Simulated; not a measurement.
# CsTlCl3: densities and their differences, part 2 of 2

For CsTlCl3 at its listed geometry, this session asks how the density differs from that of free atoms, which states sit where, where an added electron goes, how compression changes the bonding charge and how the density follows a moved atom.

DFT PBE, scalar-relativistic, plane waves, PAW. Earlier steps stand in the parts before.

## (6) The cell at 85 % of its volume

Fractional coordinates and the k mesh are kept.

input.yaml reads:

```yaml
crystal:
  lattice:
    - [0.0, 5.2912474049, 5.2912474049]
    - [5.2912474049, 0.0, 5.2912474049]
    - [5.2912474049, 5.2912474049, 0.0]
  atoms:
    - { symbol: Cs, position: [0.75, 0.75, 0.75] }
    - { symbol: Cs, position: [0.25, 0.25, 0.25] }
    - { symbol: Tl, position: [0.5, 0.5, 0.5] }
    - { symbol: Tl, position: [0.0, 0.0, 0.0] }
    - { symbol: Cl, position: [0.76670057, 0.23329943, 0.23329943] }
    - { symbol: Cl, position: [0.23329943, 0.23329943, 0.76670057] }
    - { symbol: Cl, position: [0.23329943, 0.76670057, 0.76670057] }
    - { symbol: Cl, position: [0.23329943, 0.76670057, 0.23329943] }
    - { symbol: Cl, position: [0.76670057, 0.23329943, 0.76670057] }
    - { symbol: Cl, position: [0.76670057, 0.76670057, 0.23329943] }
basis:
  ecutwfc: 420
  fft_grid_basis: typed
kpoints:
  mp_grid: { grid: [4, 4, 4] }
hamiltonian:
  xc: pbe
  pseudopotentials: { kind: paw }
scf:
  occupations: { method: gaussian, width: 0.05 }
output:
  forces: true
  stress: true
  eigenvalues: true
  bader: true
  write_density: true
  volumetric_format: npy
  elf: true
```

The run is started by

```bash
$ dft run input.yaml --threads 2 --pin off --max-ram 4096MiB --backend cpu --events-out ev --progress --plain --runs-dir out
```

The program printed:

```text
Warning: RAYON_NUM_THREADS=2 ignored (pool sized by the plan → 2); use --threads N
Engine: dft, aarch64-unknown-linux-gnu
Pseudopotentials: kind: paw
Pseudopotential: Cs, paw, valence charge 9, recommended cutoff 420 eV (normal), Cs.paw
Pseudopotential: Tl, paw, valence charge 13, recommended cutoff 420 eV (normal), Tl.paw
Pseudopotential: Cl, paw, valence charge 7, recommended cutoff 420 eV (normal), Cl.paw
Functional definition: PBE
  parameter kappa = 0.804
  parameter beta = 0.06672455060314922
  exchange = pbe_x(kappa = kappa, mu = beta*pi^2/3)
  correlation = pbe_c(beta = beta)
Crystal: 10 atoms, lattice volume = 296.281 Å³
Basis set: ecut = 420 eV, 5817 PW (Γ), exchange–correlation on 108×108×108 points (8 copies of the dense FFT grid, shifted against one another)
Bands: 53, of which v1, the nominal top of the filled ones, is band 43 counted from 1 (42 counted from 0)
Symmetry: 48 space group operations
Space group: Fm-3m (ITA 225), of the structure as read, at distance tolerance 6.7e-5 Å
k-points: 8 of 64
Non-local potential: Cs, projectors of the file, l = 0: 3, l = 1: 2, l = 2: 2, l = 3: 2
Non-local potential: Tl, projectors of the file, l = 0: 2, l = 1: 2, l = 2: 2, l = 3: 1
Non-local potential: Cl, projectors of the file, l = 0: 2, l = 1: 2, l = 2: 2
PAW form: soft (Blöchl's): semilocal exchange-correlation on the pseudo side does not see the compensation charge
PAW one-centre angular grid: Cs, 194 points (default); XC on 64 Gauss nodes
PAW one-centre angular grid: Tl, 590 points (default); XC on 64 Gauss nodes
PAW one-centre angular grid: Cl, 110 points (default); XC on 64 Gauss nodes
Initial density: superposition of atomic densities (neutral atoms: chi_scale 0, normalization atom), corrected by the library's trained network
Initial wavefunctions: pseudopotential atomic-orbital guess
Functional: x = pbe(κ = 0.804, μ = 0.2195149727645171), c = pbe(β = 0.06672455060314922)
SCF iter   1: F=—  HF=-40718.874859 eV  |F-HF|=—  |Δ(HF+E_count)|=         —  Δρ=1.41e-3  dr2=4.78e-3  ethr=1.77e-3  ⟨swp⟩=9.4  Hψ=2116  notcnv=0  defer=5
preconditioner: auto → Resta (q_TF=auto, 2.220 Å⁻¹)  ε∞=3.4  [insulator: Δε(μ)=0.942 eV  Ē_g=12.524 eV  σ=0.050 eV  W_gap=1.00  n_scr=58 (ndim 8)  ℏωp=19.5 eV  f_vac=0.034  D(μ)=0.00/eV (n_scr^D=0)  ε∞_Penn≈3.4]
SCF iter   2: F=—  HF=-40718.873424 eV  |F-HF|=—  |Δ(HF+E_count)|=   1.44e-3  Δρ=6.97e-4  dr2=9.86e-4  ethr=5.55e-6  ⟨swp⟩=2.0  Hψ=825  notcnv=0  defer=12
SCF iter   3: F=—  HF=-40718.873250 eV  |F-HF|=—  |Δ(HF+E_count)|=   1.74e-4  Δρ=1.17e-4  dr2=4.04e-5  ethr=1.15e-6  ⟨swp⟩=2.0  Hψ=535  notcnv=0  defer=12
SCF iter   4: F=—  HF=-40718.873191 eV  |F-HF|=—  |Δ(HF+E_count)|=   5.87e-5  Δρ=2.62e-5  dr2=3.17e-6  ethr=4.69e-8  ⟨swp⟩=2.1  Hψ=712  notcnv=0  defer=12
SCF iter   5: F=—  HF=-40718.873191 eV  |F-HF|=—  |Δ(HF+E_count)|=   4.24e-7  Δρ=8.99e-6  dr2=4.50e-7  ethr=3.69e-9  ⟨swp⟩=2.1  Hψ=693  notcnv=0  defer=12
SCF iter   6: F=-40718.873192 eV  HF=-40718.873192 eV  |F-HF|=1.29e-9  |Δ(HF+E_count)|=   4.17e-8  Δρ=2.26e-6  dr2=2.20e-8  ethr=1.16e-10  ⟨swp⟩=12.4  Hψ=2112  notcnv=0
SCF 1 converged in 6 iterations: F = -40718.873192 eV  dr2 = 2.20e-8
SCF converged after 6 iterations
Free energy (F): -40718.873192 eV
Harris-Foulkes:  -40718.873192 eV  (|F-HF|=1.29e-9)
Internal energy: -40718.873192 eV  (E = F + TS)
E sigma→0 (E₀):  -40718.873192 eV
Fermi energy:    5.816756 eV
--- Per-component energies (eV) ---
  E_band       = -245.531198
  E_kinetic    = 1938.914699
  E_local      = -4620.034593  (includes V_loc(G=0)·N_el)
  E_nonlocal   = 869.899699
  E_hartree    = 1710.511162
  E_xc         = -1457.044100
  E_vxc        = -1275.279459  (∫ρ·V_xc dr)
  E_paw        = -34425.642576  (= ΣΔE_a)
  E_vpaw       = -580.050556  (= ΣTr[D̂ρ^β])
  E_aug_tail   = 0.000612  (compensation charges beyond the density's cutoff)
  E_ewald      = -4735.478093
  E_smearing   = -0.000000  (= −TS)
  E_closure    = -0.000000  (closes the sum)
  Σ components = -40718.873192   (vs F -40718.873192, Δ=0.00e0)
--- Forces (eV/Å), atoms counted from 1 ---
  atom   1  Cs    -0.00000000    -0.00000000    -0.00000000
  atom   2  Cs    -0.00000000    -0.00000000     0.00000000
  atom   3  Tl     0.00000000    -0.00000000     0.00000000
  atom   4  Tl     0.00000000     0.00000000     0.00000000
  atom   5  Cl     0.97276974     0.00000000     0.00000000
  atom   6  Cl    -0.00000000    -0.00000000     0.97276974
  atom   7  Cl    -0.97276974    -0.00000000     0.00000000
  atom   8  Cl    -0.00000000     0.97276974     0.00000000
  atom   9  Cl     0.00000000    -0.97276974     0.00000000
  atom  10  Cl    -0.00000000    -0.00000000    -0.97276974
  max |Σ_I F_I| component: 2.32e-16 eV/Å
--- Stress (GPa, compression-positive) ---
        7.329920      -0.000000      -0.000000
        0.000000       7.329920      -0.000000
       -0.000000       0.000000       7.329920
  P = ⅓ Tr σ = 7.3299 GPa (73.299 kbar)
--- Band table (eV; the first three rows and the last of 8) ---
  k-point 0: bands = ["-15.6722", "-15.6562", "-10.4060", "-9.9167", "-9.9167", "-9.7133", "-9.7133", "-9.7133", "-6.0277", "-6.0277", "-6.0277", "-5.9947", "-5.9947", "-4.9123", "-4.9123", "-4.9123", "-4.7732", "-4.7732", "-2.8737", "-2.6385", "-2.6385", "-2.6385", "-2.5454", "-2.5454", "-2.5454", "0.4332", "0.4332", "0.4332", "1.8355", "2.0315", "2.0315", "2.0315", "2.5523", "2.5523", "2.5523", "2.7850", "2.7850", "2.7850", "3.1842", "3.1842", "3.1842", "3.3987", "3.3987", "8.7552", "8.7614", "8.7614", "8.7614", "9.2162", "9.6440", "9.6440", "10.8219", "10.8219", "10.8219"]
  k-point 1: bands = ["-15.6693", "-15.6580", "-10.3672", "-9.9169", "-9.9169", "-9.7817", "-9.7162", "-9.7162", "-6.0268", "-6.0268", "-6.0259", "-5.9410", "-5.9410", "-4.9119", "-4.9119", "-4.9109", "-4.8663", "-4.8663", "-2.6268", "-2.6079", "-2.6079", "-2.5664", "-2.5365", "-2.5365", "-2.4639", "-0.4052", "0.7046", "0.7046", "1.9030", "1.9679", "2.0438", "2.0438", "2.4523", "2.4523", "2.6184", "2.7876", "2.7876", "2.8653", "2.8653", "3.1023", "3.1858", "3.1858", "3.3936", "7.3102", "9.4289", "9.4289", "9.5952", "10.0046", "10.0323", "10.0323", "11.0573", "11.1126", "11.1126"]
  k-point 2: bands = ["-15.6631", "-15.6631", "-10.3175", "-9.9172", "-9.9172", "-9.8605", "-9.7191", "-9.7191", "-6.0260", "-6.0260", "-6.0242", "-5.8785", "-5.8785", "-4.9664", "-4.9664", "-4.9113", "-4.9113", "-4.9095", "-2.5551", "-2.5551", "-2.5511", "-2.5511", "-2.4804", "-2.4779", "-2.0845", "-1.2167", "1.1241", "1.1241", "1.7849", "1.8217", "2.0335", "2.0335", "2.3289", "2.3289", "2.3373", "2.3373", "2.7198", "2.8113", "2.8113", "2.9854", "3.0945", "3.0945", "4.2805", "6.2869", "10.2341", "10.2496", "10.2496", "10.5210", "10.8423", "10.8423", "11.1793", "11.1793", "11.4634"]
  k-point 7: bands = ["-15.6628", "-15.6628", "-10.3193", "-10.0117", "-9.9151", "-9.7534", "-9.7208", "-9.7208", "-6.0247", "-6.0247", "-6.0247", "-5.9914", "-5.9234", "-4.9721", "-4.9101", "-4.9099", "-4.9099", "-4.9045", "-2.5322", "-2.5240", "-2.5235", "-2.5235", "-2.4707", "-2.4657", "-1.7791", "-0.7041", "0.5646", "0.5646", "1.5799", "1.7649", "1.7649", "2.2143", "2.2251", "2.3256", "2.3256", "2.4782", "2.4782", "2.7238", "2.7541", "2.9579", "2.9682", "2.9682", "5.3021", "7.0961", "9.9894", "9.9894", "10.8400", "11.0650", "11.0650", "11.2118", "11.2118", "11.3765", "11.4832"]
--- Bader charges: 10 sites ---
  site symbol  charge [e]  shift [e]
     0     Cs      0.8733     0.0000
     1     Cs      0.8733     0.0000
     2     Tl      0.7318     0.0000
     3     Tl      1.2865     0.0049
     4     Cl     -0.6275     0.0008
     5     Cl     -0.6275     0.0008
     6     Cl     -0.6275     0.0008
     7     Cl     -0.6275     0.0008
     8     Cl     -0.6275     0.0008
     9     Cl     -0.6275     0.0008
  estimated error of the sums over rays = 3.0e-4 e
```

Run time: 51 s. Hardware: 2 threads of Arm Neoverse N1, shared host; peak memory 0.61 GiB.

Deformation density at this volume.

Deformation density in a lattice plane of the grid's cell (edges 7.48 and 7.48 Å, at 0.233 of the third edge), which holds Cs and Cl.

Ten even steps from '0' (-40.45 × 10⁻³ e/Å³) to '9' (62 × 10⁻³ e/Å³):
```
244555543333345555432101
256678754333346787664211
257647985433345898457521
246512676533334677204753
335643015543234552023664
334578844543223454369864
433457986543322344579975
433345666543222233456665
433333444433222222334444
333333333333322322233333
333333333333333343333333
333333333333344555443333
333333333333345654565433
333332233333346773278643
333332223333345797049864
433333222333334687315875
433333333333333456523665
333333344433333334677764
333333333333333333345654
233444333333334433322222
```
Columns run along the first of these edges and rows up along the second, over one cell in 24 and 20 even steps from the bottom left corner. Atoms in the plane (fractional): Cs at (0.25, 0.25), Cl at (0.77, 0.23), Cl at (0.23, 0.77), Cl at (0.77, 0.77).

**Where does charge go when the atoms form this crystal?**

- Cl–Tl (2.47 Å): Δρ is +0.04 e/Å³ at the midpoint.
- Cl–Cs (3.75 Å): Δρ is about zero at the midpoint: little charge gathers at the midpoint.
- Cl–Tl (2.82 Å): Δρ is +0.007 e/Å³ at the midpoint, with little build-up between the atoms.
- In all about 0.17 e an atom is rearranged against the free atoms.
- Bader charges: Cs +0.87, Tl +0.73 to +1.29 and Cl −0.63 e.

## (7) Moving Tl4 by 0.05 Å

The shift is (0.044, -0.021, -0.010) Å; all periodic copies of the atom move with it.

input.yaml reads:

```yaml
crystal:
  lattice:
    - [0.0, 5.58579629, 5.58579629]
    - [5.58579629, 0.0, 5.58579629]
    - [5.58579629, 5.58579629, 0.0]
  atoms:
    - { symbol: Cs, position: [0.75, 0.75, 0.75] }
    - { symbol: Cs, position: [0.25, 0.25, 0.25] }
    - { symbol: Tl, position: [0.5, 0.5, 0.5] }
    - { symbol: Tl, position: [-0.0067590932, 0.0049527328, 0.0029377509] }
    - { symbol: Cl, position: [0.76670057, 0.23329943, 0.23329943] }
    - { symbol: Cl, position: [0.23329943, 0.23329943, 0.76670057] }
    - { symbol: Cl, position: [0.23329943, 0.76670057, 0.76670057] }
    - { symbol: Cl, position: [0.23329943, 0.76670057, 0.23329943] }
    - { symbol: Cl, position: [0.76670057, 0.23329943, 0.76670057] }
    - { symbol: Cl, position: [0.76670057, 0.76670057, 0.23329943] }
basis:
  ecutwfc: 420
  fft_grid_basis: typed
kpoints:
  mp_grid: { grid: [4, 4, 4] }
hamiltonian:
  xc: pbe
  pseudopotentials: { kind: paw }
scf:
  occupations: { method: gaussian, width: 0.05 }
output:
  forces: true
  stress: true
  eigenvalues: true
  bader: true
  write_density: true
  volumetric_format: npy
```

The run is started by

```bash
$ dft run input.yaml --threads 2 --pin off --max-ram 4096MiB --backend cpu --events-out ev --progress --plain --runs-dir out
```

The program printed, shortened:

```text
Warning: RAYON_NUM_THREADS=2 ignored (pool sized by the plan → 2); use --threads N
[...]
Pseudopotentials: kind: paw
Pseudopotential: Cs, paw, valence charge 9, recommended cutoff 420 eV (normal), Cs.paw
Pseudopotential: Tl, paw, valence charge 13, recommended cutoff 420 eV (normal), Tl.paw
Pseudopotential: Cl, paw, valence charge 7, recommended cutoff 420 eV (normal), Cl.paw
Functional definition: PBE
[...]
Crystal: 10 atoms, lattice volume = 348.566 Å³
Basis set: ecut = 420 eV, 6855 PW (Γ), exchange–correlation on 108×108×108 points (8 copies of the dense FFT grid, shifted against one another)
Bands: 53, of which v1, the nominal top of the filled ones, is band 43 counted from 1 (42 counted from 0)
Symmetry: 1 space group operations
Space group: P1 (ITA 1), of the structure as read, at distance tolerance 7.0e-5 Å
k-points: 36 of 64 (time reversal used)
[...]
  atom   4  Tl    -0.36485238     0.17527083     0.08268653
  atom   5  Cl     0.29688829    -0.00001271    -0.00000634
  atom   6  Cl     0.00395519    -0.00192065     0.10729324
  atom   7  Cl    -0.02064946    -0.00280434    -0.00132547
  atom   8  Cl     0.00460848     0.07613822    -0.00105727
[...]
--- Stress (GPa, compression-positive) ---
        1.057765       0.007164       0.003383
        0.007164       1.025712      -0.001631
        0.003383      -0.001631       1.018071
  P = ⅓ Tr σ = 1.0338 GPa (10.338 kbar)
--- Band table (eV; the first three rows and the last of 36) ---
[...]
--- Bader charges: 10 sites ---
  site symbol  charge [e]  shift [e]
     0     Cs      0.8949     0.0000
     1     Cs      0.8949     0.0000
     2     Tl      0.7552     0.0000
     3     Tl      1.2586     0.0021
     4     Cl     -0.6240     0.0005
     5     Cl     -0.6363     0.0003
     6     Cl     -0.6434     0.0002
     7     Cl     -0.6387     0.0003
     8     Cl     -0.6293     0.0004
     9     Cl     -0.6319     0.0004
  estimated error of the sums over rays = 3.1e-4 e
```

Wall time 92 s (2 threads of Arm Neoverse N1, shared host); peak memory 0.81 GiB.

Change of the density less the rigid motion of the neutral atom's own density.

About 0.07 e is rearranged in the cell. The largest gain outside the cores, 0.007 e/Å³, lies 1.1 Å from a Tl nucleus, and the largest loss, 0.008 e/Å³, at the edge of the Tl core regions.

The force on it changes by 0.41 eV/Å along the move, against it: a stiffness of about 8.3 eV/Å² for this sublattice shift.

## (8) Outcome

The summary covers parts 1 to 2.

| quantity | value |
| --- | --- |
| gap on the mesh | 1.01 eV |
| pressure | 1.0 GPa |
| Bader charges | Cs +0.90, Tl +0.76 to +1.26, Cl -0.63 e |
| the top of the valence band | Cl 3p (60 %) and Tl 6s (35 %) |
| the bottom of the conduction band | Cl 3p (45 %), Tl 6s (40 %) and Tl 6p (10 %) |
| at 85 % volume | 7.3 GPa, gap 0.94 eV, Bader Cs +0.87, Tl +0.73 to +1.29, Cl -0.63 e |
| stiffness against the shift of Tl4 | 8.3 eV/Å² |

**Reading.** In space (atomic cells sized by Bader volumes, not orbital character) the change of density that the added electron brings, screening included, divides as Cl about 65 %, Tl about 30 % and Cs about 10 %; this need not match the band edge's orbital character. Cl–Tl goes from 2.61 to 2.47 Å with the volume, and the deformation density at its midpoint from +0.03 to +0.04 e/Å³. These runs have no spin-orbit coupling; with Tl it would split and shift bands. The final runs have no spin polarisation, so no magnetic state was tried and one may lie lower.

These are semilocal Kohn-Sham gaps, which aren't the measured quantity. Such gaps usually fall short of the measured ones; spin-orbit coupling, left out here, narrows gaps with Tl, so the two errors partly cancel. In a charged cell the pressure and stress hold a term of the neutralising background, so they aren't those of the solid.
